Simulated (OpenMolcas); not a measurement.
# GeSiH5Cl (SMILES [SiH3][GeH2][Cl]), step by step, part 3 of 3

OpenMolcas 26.06.

### 6 The energy along one coordinate at MC-PDFT[tPBE](2,2)/ANO-RCC-VDZP (DKH2, RICD fitting) (run 5)

File step5.input:

```
>>> EXPORT MOLCAS_PRINT=2
>>> COPY $CurrDir/step2.RasOrb $Project.RasOrb
>>> ForEach K in (1, 2, 3, 4, 5, 6, 7, 8, 9)

&gateway
 coord
 $CurrDir/point$K.xyz
 basis
 ANO-RCC-VDZP
 group
 NoSym
 ricd

&seward

&rasscf
 fileorb
 $Project.RasOrb
 spin
 1
 nactel
 2 0 0
 inactive
 33
 ras2
 2
 orblisting
 Nothing

&mcpdft
 ksdft
 T:PBE
>>> EndDo
```

The run is started by

```bash
$ export MOLCAS_MEM=1860
$ pymolcas step5.input > step5.log
```

Standard output:

```text
--- Start Module: gateway ---

                                              &GATEWAY

                       available to each process: 1.9 GB of memory, 1 thread

++    Symmetry information:
      ---------------------

                    Character Table for C1

                             E
                    a        1  x, y, xy, Rz, z, xz, Ry, yz, Rx, I
--

++    Basis set information:
      ----------------------

      Basis set label: SI.ANO-RCC...4S3P1D.

      Electronic valence basis set:
      ------------------
      Associated Effective Charge  14.000000 au
      Associated Actual Charge     14.000000 au
      Nuclear Model: Point charge

      Shell  nPrim  nBasis  Cartesian Spherical Contaminant
         s      17       4        X
         p      12       3        X
         d       5       1                 X

      Basis set label: GE.ANO-RCC...5S4P2D.

      Electronic valence basis set:
      ------------------
      Associated Effective Charge  32.000000 au
      Associated Actual Charge     32.000000 au
      Nuclear Model: Point charge

      Shell  nPrim  nBasis  Cartesian Spherical Contaminant
         s      20       5        X
         p      17       4        X
         d      11       2                 X

      Basis set label: CL.ANO-RCC...4S3P1D.

      Electronic valence basis set:
      ------------------
      Associated Effective Charge  17.000000 au
      Associated Actual Charge     17.000000 au
      Nuclear Model: Point charge

      Shell  nPrim  nBasis  Cartesian Spherical Contaminant
         s      17       4        X
         p      12       3        X
         d       5       1                 X

      Basis set label: H.ANO-RCC...2S1P.

      Electronic valence basis set:
      ------------------
      Associated Effective Charge   1.000000 au
      Associated Actual Charge      1.000000 au
      Nuclear Model: Point charge

      Shell  nPrim  nBasis  Cartesian Spherical Contaminant
         s       8       2        X
         p       4       1        X
--

++    Molecular structure info:
      -------------------------

                    ************************************************
                    **** Cartesian Coordinates / bohr, angstrom ****
                    ************************************************

     Center  Label                x              y              z                     x              y              z
        1      SI1             -1.329120       1.240220      -0.492070             -0.703340       0.656296      -0.260392
        2      GE2              1.395185      -1.666738       0.223744              0.738300      -0.882000       0.118400
        3      CL3              3.709721      -0.347143       3.337634              1.963100      -0.183700       1.766200
[... 4 lines of this table left out ...]
        8      H8               0.235460      -4.183665       1.094529              0.124600      -2.213900       0.579200

                    ***************************************
                    *    InterNuclear Distances / bohr    *
                    ***************************************

               1 SI1           2 GE2           3 CL3           4 H4            5 H5            6 H6
    1 SI1      0.000000
    2 GE2      4.047793        0.000000
    3 CL3      6.525050        4.098137        0.000000
    4 H4       2.809831        5.646270        9.003842        0.000000
    5 H5       2.804530        5.622582        7.036633        4.589619        0.000000
    6 H6       2.804475        5.623246        7.036508        4.589670        4.597334        0.000000
    7 H7       5.862961        2.904844        5.640981        6.767826        6.631015        8.112722
    8 H8       5.863764        2.904849        5.641003        6.768146        8.112843        6.633674

               7 H7            8 H8
    7 H7       0.000000
    8 H8       4.748239        0.000000

                    *******************************************
                    *    InterNuclear Distances / angstrom    *
                    *******************************************

               1 SI1           2 GE2           3 CL3           4 H4            5 H5            6 H6
    1 SI1      0.000000
    2 GE2      2.142000        0.000000
    3 CL3      3.452908        2.168641        0.000000
    4 H4       1.486899        2.987877        4.764628        0.000000
    5 H5       1.484093        2.975342        3.723626        2.428722        0.000000
    6 H6       1.484064        2.975693        3.723559        2.428749        2.432805        0.000000
    7 H7       3.102546        1.537177        2.985079        3.581379        3.508982        4.293068
    8 H8       3.102970        1.537180        2.985090        3.581549        4.293132        3.510389

               7 H7            8 H8
    7 H7       0.000000
    8 H8       2.512660        0.000000

                    **************************************
                    *    Valence Bond Angles / degree    *
                    **************************************
                          Atom centers                 Phi
                      4 H4       1 SI1      5 H5       109.67
                      4 H4       1 SI1      6 H6       109.67
                      5 H5       1 SI1      6 H6       110.10
                      7 H7       2 GE2      8 H8       109.63
--

            Nuclear Potential Energy            353.17388101 au

--- Stop Module: gateway /rc=_RC_ALL_IS_WELL_ ---
--- Module gateway spent 4 seconds ---

--- Start Module: seward ---

                                              &SEWARD

[... 135 lines left out ...]
      Convergence after 13 iterations
[... 12 lines left out ...]
      conf/sym  11     Coeff  Weight
[... 14 lines left out ...]
      RASSCF energy for state  1                  -2850.43352009
[... 42 lines left out ...]
      Dipole Moment (debye):
[... 127 lines left out ...]
      Wave function energy weight                0.00
[... 267 lines left out ...]
      Nuclear repulsion energy =  338.37216997
[... 90 lines left out ...]
      printout of CI-coefficients larger than  0.05 for root  1
[... 9 lines left out ...]
      *                                                    Final results                                                     *
[... 19 lines left out ...]
::    RASSCF root number  1 Total energy:  -2850.45404956
[... 101 lines left out ...]
      Spin density orbitals for root   1 are written to the SPDORB.1 file
[... 117 lines left out ...]
      Total MCPDFT energy for state   1                                 -2852.85149059
[... 285 lines left out ...]
      Convergence after  9 iterations
[... 12 lines left out ...]
      conf/sym  11     Coeff  Weight
[... 14 lines left out ...]
      RASSCF energy for state  1                  -2850.44965998
[... 42 lines left out ...]
      Dipole Moment (debye):
[... 127 lines left out ...]
      Wave function energy weight                0.00
[... 267 lines left out ...]
      Nuclear repulsion energy =  310.52381425
[... 90 lines left out ...]
      printout of CI-coefficients larger than  0.05 for root  1
[... 9 lines left out ...]
      *                                                    Final results                                                     *
[... 19 lines left out ...]
::    RASSCF root number  1 Total energy:  -2850.42680251
[... 101 lines left out ...]
      Spin density orbitals for root   1 are written to the SPDORB.1 file
[... 117 lines left out ...]
      Total MCPDFT energy for state   1                                 -2852.81845706
[... 285 lines left out ...]
      Convergence after 11 iterations
[... 12 lines left out ...]
      conf/sym  11     Coeff  Weight
[... 14 lines left out ...]
      RASSCF energy for state  1                  -2850.39455347
[... 42 lines left out ...]
      Dipole Moment (debye):
[... 125 lines left out ...]
      Wave function energy weight                0.00
[... 267 lines left out ...]
      Nuclear repulsion energy =  278.96748708
[... 90 lines left out ...]
      printout of CI-coefficients larger than  0.05 for root  1
[... 9 lines left out ...]
      *                                                    Final results                                                     *
[... 19 lines left out ...]
::    RASSCF root number  1 Total energy:  -2850.36969000
[... 99 lines left out ...]
      Spin density orbitals for root   1 are written to the SPDORB.1 file
[... 117 lines left out ...]
      Total MCPDFT energy for state   1                                 -2852.75150660
[... 285 lines left out ...]
      Convergence after  9 iterations
[... 12 lines left out ...]
      conf/sym  11     Coeff  Weight
[... 14 lines left out ...]
      RASSCF energy for state  1                  -2850.35959500
[... 42 lines left out ...]
      Dipole Moment (debye):
[... 126 lines left out ...]
      Wave function energy weight                0.00
[... 267 lines left out ...]
      Nuclear repulsion energy =  251.49881577
[... 90 lines left out ...]
      printout of CI-coefficients larger than  0.05 for root  1
[... 9 lines left out ...]
      *                                                    Final results                                                     *
[... 19 lines left out ...]
::    RASSCF root number  1 Total energy:  -2850.35730628
[... 99 lines left out ...]
      Spin density orbitals for root   1 are written to the SPDORB.1 file
[... 117 lines left out ...]
      Total MCPDFT energy for state   1                                 -2852.73507160
[... 287 lines left out ...]
      Convergence after  7 iterations
[... 12 lines left out ...]
      conf/sym  11     Coeff  Weight
[... 14 lines left out ...]
      RASSCF energy for state  1                  -2850.35704196
[... 42 lines left out ...]
      Dipole Moment (debye):
[... 42 lines left out ...]
      NBO located      1.004 non-bonded electrons on atom GE2
      NBO located      1.002 non-bonded electrons on atom GE2
      NBO located      0.998 non-bonded electrons on atom GE2
      NBO located      0.998 non-bonded electrons on atom GE2
      NBO located      0.999 non-bonded electrons on atom GE2
      NBO located      0.999 non-bonded electrons on atom GE2
      NBO located      0.999 non-bonded electrons on atom GE2
      NBO located      1.000 non-bonded electrons on atom GE2
      NBO located      1.000 non-bonded electrons on atom GE2
      NBO located      1.000 non-bonded electrons on atom GE2
      NBO located      1.000 non-bonded electrons on atom GE2
      NBO located      1.000 non-bonded electrons on atom GE2
      NBO located      1.000 non-bonded electrons on atom GE2
      NBO located      1.000 non-bonded electrons on atom GE2
      NBO located      1.008 non-bonded electrons on atom CL3
      NBO located      1.000 non-bonded electrons on atom CL3
      NBO located      1.000 non-bonded electrons on atom CL3
      NBO located      1.000 non-bonded electrons on atom CL3
      NBO located      1.000 non-bonded electrons on atom CL3
      NBO located      1.000 non-bonded electrons on atom CL3
      The remaining   10.869 electrons are to be considered as diffuse
--

--

      Average orbitals are written to the RASORB file
      Natural orbitals for root   1 are written to the RASORB.1 file
      Spin density orbitals for root   1 are written to the SPDORB.1 file

--- Stop Module: rasscf /rc=_RC_ALL_IS_WELL_ ---
--- Module rasscf spent 4 seconds ---

--- Start Module: mcpdft ---

                                              &MCPDFT

                       available to each process: 1.9 GB of memory, 1 thread

 ###############################################################################
 ###    WARNING: Deprecation warning: KSDF should be replaced                ###
 ###    with FUNC keyword                                                    ###
 ###############################################################################

++    Wave function specifications:
      -----------------------------

      Number of closed shell electrons          66
      Number of electrons in active shells       2
      Max number of holes in RAS1 space          0
      Max nr of electrons in RAS3 space          0
      Number of inactive orbitals               33
      Number of active orbitals                  2
      Number of secondary orbitals              53
      Spin quantum number                      0.0
      State symmetry                             1
      Number of CSFs                             3
      Number of RASSCF root(s) available         1
--

++    Orbital specifications:
      -----------------------

      Symmetry species                           1
                                                 a
      Frozen orbitals                            0
      Inactive orbitals                         33
      Active orbitals                            2
      RAS1 orbitals                              0
      RAS2 orbitals                              2
      RAS3 orbitals                              0
      Secondary orbitals                        53
      Deleted orbitals                           0
      Number of basis functions                 88
--

++    MCPDFT specifications:
      ----------------------

      Cholesky decomposition                     On
      Type of calculation                        MC-PDFT
      On-Top Functional                          T:PBE
      Exchange scaling factor                    1.00
      Correlation scaling factor                 1.00
      Wave function energy weight                0.00
--

      Numerical integration parameters
      --------------------------------
      Radial quadrature type:                         MHL
      Size of radial grid:                            75
      Lebedev angular grid:                           29
      Angular grid pruned with the crowding factor:  3.00E+00
                                 and fading factor:  6.00E+00
      Screening threshold for integral computation:   1.00E-11
      Radial quadrature accuracy:                     1.00E-25
      Maximum batch size:                             128
      AO values are stored on disk

++    DFT functional specifications:
      ------------------------------
      Using Libxc version: 6.2.2
      Please cite the following reference:
      S. Lehtola, C. Steigemann, M. J.T. Oliveira, and M. A.L. Marques.,  SoftwareX 7, 1–5 (2018) doi:10.1016/j.softx.2017.11.002

      * Perdew, Burke & Ernzerhof
        - J. P. Perdew, K. Burke, and M. Ernzerhof.,  Phys. Rev. Lett. 77, 3865 (1996) doi:10.1103/PhysRevLett.77.3865
        - J. P. Perdew, K. Burke, and M. Ernzerhof.,  Phys. Rev. Lett. 78, 1396 (1997) doi:10.1103/PhysRevLett.78.1396
      * Perdew, Burke & Ernzerhof
        - J. P. Perdew, K. Burke, and M. Ernzerhof.,  Phys. Rev. Lett. 77, 3865 (1996) doi:10.1103/PhysRevLett.77.3865
        - J. P. Perdew, K. Burke, and M. Ernzerhof.,  Phys. Rev. Lett. 78, 1396 (1997) doi:10.1103/PhysRevLett.78.1396
--
   File JOBOLD not found -- use JOBIPH.
      The MO-coefficients are taken from the file:
      JOBIPH
 Reference MC-SCF energies taken from JOBIPH

++    MC-PDFT RESULTS, STATE 0001
      ---------------------------

      MCSCF reference energy                                            -2850.35704196

      Integrated total density:                                                 68.000
      Integrated alpha density before functional transformation:                34.000
      Integrated  beta density before functional transformation:                34.000
      Integrated alpha density  after functional transformation:                34.998
      Integrated  beta density  after functional transformation:                33.002
      Integrated alpha tau     before functional transformation:                 0.000
      Integrated  beta tau     before functional transformation:                 0.000
      Integrated alpha tau      after functional transformation:                 0.000
      Integrated  beta tau      after functional transformation:                 0.000
      NOTE:
      Densities after transformation are intermediate quantities
      and should not be interpreted as real spin densities

      Exchange energy scaling factor                                          1.000000
      Correlation energy scaling factor                                       1.000000

      Integrated alpha exchange energy                                      -64.406026
      Integrated beta  exchange energy                                      -63.670991
      Integrated  correlation   energy                                       -2.827038

      Nuclear Repulsion energy                                            237.46359844
      CASSCF contribution energy                                        -2721.83086306
      On-top energy                                                      -130.90405495

      Total MCPDFT energy for state   1                                 -2852.73491801
--

::    MCPDFT root number  1 Total energy:  -2852.73491801

--- Stop Module: mcpdft /rc=_RC_ALL_IS_WELL_ ---
--- Module mcpdft spent 2 seconds ---

>>> END FOREACH

.##################.
.# Happy landing! #.
.##################.

    Timing: Wall=144.90 User=127.68 System=15.51
```

Run time: 2.4 min. Hardware: 1 thread of AMD EPYC 7R43 (Zen 3), shared host; peak memory 0.25 GiB.

The scan, from its lowest point:

```
Ge2–Si1 (Å)  energy (kJ/mol)
      2.142             39.1
      2.380              0.0
      2.618             19.3
      2.975             86.7
      3.451            181.9
      4.046            262.5
      4.760            298.4
      5.712            305.7
      7.140            306.1
```

### 7 Results

The summary covers parts 1 to 3.

| quantity | value |
| --- | --- |
| run 1, HF/ANO-RCC-MB: total energy | -2850.26966 Eh |
| run 1, HF/ANO-RCC-MB: dipole moment | 2.87 D |
| run 1, HF/ANO-RCC-MB: HOMO energy | -11.58 eV |
| run 1, HF/ANO-RCC-MB: LUMO energy | 2.90 eV |
| run 1, HF/ANO-RCC-MB: HOMO–LUMO gap | 14.48 eV |
| run 2, CASSCF(2,2)/ANO-RCC-VDZP: total energy | -2850.45405 Eh |
| run 2, CASSCF(2,2)/ANO-RCC-VDZP: dipole moment (CASSCF density) | 2.93 D |
| run 3, CASPT2(2,2)/ANO-RCC-VDZP: lowest energy of the scan | -2850.96549 Eh |
| run 4, SC-NEVPT2(2,2)/ANO-RCC-VDZP: lowest energy of the scan | -2850.96227 Eh |
| run 5, MC-PDFT[tPBE](2,2)/ANO-RCC-VDZP: lowest energy of the scan | -2852.85149 Eh |
